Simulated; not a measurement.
**Kr⁺ in [Ar] 3d10 4s2 4p5: an all-electron calculation**

Aim: the levels, the sizes of the orbitals and the parts of the energy of the krypton ion Kr+.

Method: Dirac Kohn-Sham, PBE, spin-unpolarised, spherical densities, finite nucleus; open shells fill j = l - 1/2 first. Code: a radial shooting solver on a logarithmic mesh, Libxc functionals.

### Step 1. What is computed

| Quantity | Value |
| --- | --- |
| element | krypton (Z = 36) |
| charge | +1 |
| electrons | 35 |
| configuration | [Ar] 3d10 4s2 4p5 |
| nuclear rms radius | 4.1884 fm |

### Step 2. The run

The run's settings:

```text
Z 36
configuration [Ar] 3d10 4s2 4p5
relativity Dirac
functional pbe,pbe
spin unpolarised
j_filling energy
nucleus finite rms 4.1884 fm
c 137.035999084
```

The run is started by

```console
$ python run_ks.py task.json out
```

The same process makes all the runs of this session.

Q: Predict the outcome of this run.

**Answer**, as computed:

```
                        quantity                   value
                    total energy     -2789.93923 hartree
exchange-correlation share of it                  3.45 %
                            −T/E                  1.0269
          highest occupied level       4p3/2, -19.286 eV
    most extended occupied level  4p3/2, <r> = 1.84 bohr
 radius at density 0.001 e/bohr³               3.73 bohr
    maxima of the radial density                       3
         ionisation energy, NIST        24.360 (exp.) eV
```

What this shows: 4 principal shells are occupied and 3 maxima appear in the radial density; where shells overlap, one shows as a shoulder or not at all. Relativity lifts −T/E to 1.027. The top level binds by 19.286 eV, 79 % of the NIST ionisation energy of 24.360 eV; the potential of a semilocal functional falls off too fast, so its top eigenvalue is too shallow. Spin polarisation and multiplet splitting are left out.

**Sources of the measured values.**

From NIST: ionisation energy of Kr⁺ 24.3598 eV.

Time and hardware: the run behind this needed 0.1 s of wall time on one thread (processor not recorded).
